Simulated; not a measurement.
**PC5: a trial structure relaxed**

Aim: relax a trial structure of PC5 and see where it ends.

Program: an electronic-structure code. Level of theory: DFT PBE, scalar-relativistic, plane waves, PAW. These are calculated values, not measurements.

## (1) The system as given

The structure is hexagonal, space group P-62m (No. 189). The conventional cell has a = 5.190 Å, b = 5.190 Å, c = 4.808 Å, α = 90.00°, β = 90.00°, γ = 120.00°. Around P (site symmetry -62m) lie 12 C at 2.95 to 3.00 Å. C (site symmetry m2m) is surrounded by 2 P at 2.95 Å and 10 C at 2.95 to 3.02 Å. C (site symmetry -6) has 9 C at 2.97 to 3.00 Å and 3 P at 3.00 Å as nearest neighbours.

Structure file:

```cif
data_structure
_symmetry_space_group_name_H-M 'P 1'
_symmetry_Int_Tables_number 1
_cell_length_a 5.1898
_cell_length_b 5.1898
_cell_length_c 4.8076
_cell_angle_alpha 90.000
_cell_angle_beta 90.000
_cell_angle_gamma 120.000
_cell_volume 112.14
loop_
_atom_site_label
_atom_site_type_symbol
_atom_site_fract_x
_atom_site_fract_y
_atom_site_fract_z
_atom_site_occupancy
P1 P 0.00000 0.00000 0.50000 1
C1 C 0.00000 0.67142 0.00000 1
C2 C 0.67142 0.00000 0.00000 1
C3 C 0.32858 0.32858 0.00000 1
C4 C 0.66667 0.33333 0.50000 1
C5 C 0.33333 0.66667 0.50000 1
```

A structure generator made this guess: species swapped into a database cell of LiMg5 (P-62m, No. 189), with P on the Li sites and C on the Mg sites. The dimensions are guesses.

## (2) The guess as it stands, on a coarse mesh

Contents of input.yaml:

```yaml
crystal:
  lattice:
    - [5.18975687, 0.0, 0.0]
    - [-2.59487843, 4.49446129, 0.0]
    - [0.0, 0.0, 4.80757672]
  atoms:
    - { symbol: P, position: [0.0, 0.0, 0.5] }
    - { symbol: C, position: [0.0, 0.67142123, 0.0] }
    - { symbol: C, position: [0.67142123, 0.0, 0.0] }
    - { symbol: C, position: [0.32857877, 0.32857877, 0.0] }
    - { symbol: C, position: [0.66666667, 0.33333333, 0.5] }
    - { symbol: C, position: [0.33333333, 0.66666667, 0.5] }
basis:
  ecutwfc: 420
kpoints:
  mp_grid: { grid: [6, 6, 4] }
hamiltonian:
  xc: pbe
scf:
  occupations: { method: gaussian, width: 0.1 }
  lower_state_search: "off"
output:
  forces: true
  stress: true
  eigenvalues: true
```

On the command line:

```bash
$ dft run input.yaml --threads 1 --pin off --max-ram 2560MiB --backend cpu --events-out ev --progress --plain --runs-dir out
```

What it wrote, cut to the lines that bear on the results:

```text
Warning: RAYON_NUM_THREADS=1 ignored (pool sized by the plan → 1); use --threads N
[...]
Pseudopotentials: kind: paw
Pseudopotential: P, paw, valence charge 5, recommended cutoff 420 eV (normal), P.paw
Pseudopotential: C, paw, valence charge 4, recommended cutoff 420 eV (normal), C.paw
Functional definition: PBE
[...]
Crystal: 6 atoms, lattice volume = 112.138 Å³
Basis set: ecut = 420 eV, 2159 PW (Γ), exchange–correlation on 72×72×72 points (8 copies of the dense FFT grid, shifted against one another)
Bands: 19, of which v1, the nominal top of the filled ones, is band 13 counted from 1 (12 counted from 0)
Symmetry: 12 space group operations
Space group: P-62m (ITA 189), of the structure as read, at distance tolerance 4.8e-5 Å
[...]
  atom   1  P     -0.00000000     0.00000000     0.00000000
  atom   2  C     -0.13634694     0.23615983    -0.00000000
  atom   3  C      0.27269388    -0.00000000    -0.00000000
  atom   4  C     -0.13634694    -0.23615983    -0.00000000
  atom   5  C      0.00000000     0.00000000     0.00000000
  atom   6  C     -0.00000000    -0.00000000    -0.00000000
[...]
--- Stress (GPa, compression-positive) ---
      -22.213131      -0.000000      -0.000000
       -0.000000     -22.213131      -0.000000
       -0.000000      -0.000000     -23.358930
  P = ⅓ Tr σ = -22.5951 GPa (-225.951 kbar)
--- Band table (eV; the first three rows and the last of 21) ---
  k-point 0: bands = ["-9.8256", "-6.7012", "-6.1540", "-6.1428", "-6.1428", "-6.1092", "-1.6988", "-0.5490", "-0.5490", "0.6947", "0.6947", "0.9680", "1.2544", "1.9254", "1.9254", "1.9793", "1.9793", "2.2124", "2.2239"]
[...]
```

It took 4.2 s on 1 thread of Arm Neoverse V1, shared host; peak memory 0.3 GiB.

From the probe: pressure -22.6 GPa, largest force 0.27 eV/Å, gap on this mesh none (metal). A cheap, loose relaxation comes first.

## (3) Spin check on a coarse mesh

Contents of input.yaml:

```yaml
crystal:
  lattice:
    - [5.18975687, 0.0, 0.0]
    - [-2.59487843, 4.49446129, 0.0]
    - [0.0, 0.0, 4.80757672]
  atoms:
    - { symbol: P, position: [0.0, 0.0, 0.5] }
    - { symbol: C, position: [0.0, 0.67142123, 0.0], spin: 1.0 }
    - { symbol: C, position: [0.67142123, 0.0, 0.0], spin: 1.0 }
    - { symbol: C, position: [0.32857877, 0.32857877, 0.0], spin: 1.0 }
    - { symbol: C, position: [0.66666667, 0.33333333, 0.5], spin: 1.0 }
    - { symbol: C, position: [0.33333333, 0.66666667, 0.5], spin: 1.0 }
basis:
  ecutwfc: 420
kpoints:
  mp_grid: { grid: [6, 6, 4] }
hamiltonian:
  xc: pbe
scf:
  occupations: { method: gaussian, width: 0.1 }
  lower_state_search: "off"
output:
  forces: true
  stress: true
  eigenvalues: true
  populations: true
magnetization:
  spin_polarized: true
```

On the command line:

```bash
$ dft run input.yaml --threads 1 --pin off --max-ram 2560MiB --backend cpu --events-out ev --progress --plain --runs-dir out
```

What it wrote, cut to the lines that bear on the results:

```text
[...]
SCF converged after 26 iterations
Magnetization: 0.0000 μB (12.5000 up, 12.5000 down)
Absolute magnetization: 0.0001 μB (∫|ρ↑−ρ↓|, with the PAW one-centre terms)
Spin contamination: 0.0000 ħ² per cell (⟨S²⟩ above its minimum at these occupations)
[...]
--- Löwdin populations: 6 sites ---
  site symbol       q [e]    m [muB]
     0      P      4.5756    -0.0000
     1      C      4.0653     0.0000
     2      C      4.0653     0.0000
     3      C      4.0653     0.0000
     4      C      4.0840     0.0000
     5      C      4.0840     0.0000
  spilling = 0.002423 (of n_electrons = 25.000000)
```

It took 31 s on 1 thread of Arm Neoverse V1, shared host; peak memory 0.35 GiB.

Site by site:

```tsv
atom	Löwdin electrons
P1	4.58
C2	4.07
C3	4.07
C4	4.07
C5	4.08
C6	4.08
```

The same cell is solved with trial moments on C. The largest site moment that stays is 0.00 μB and the cell's total 0.00 μB. The workflow keeps spin only above 0.25 μB on a site, so the next run goes without spin.

(Part 1 of 3 ends here.)
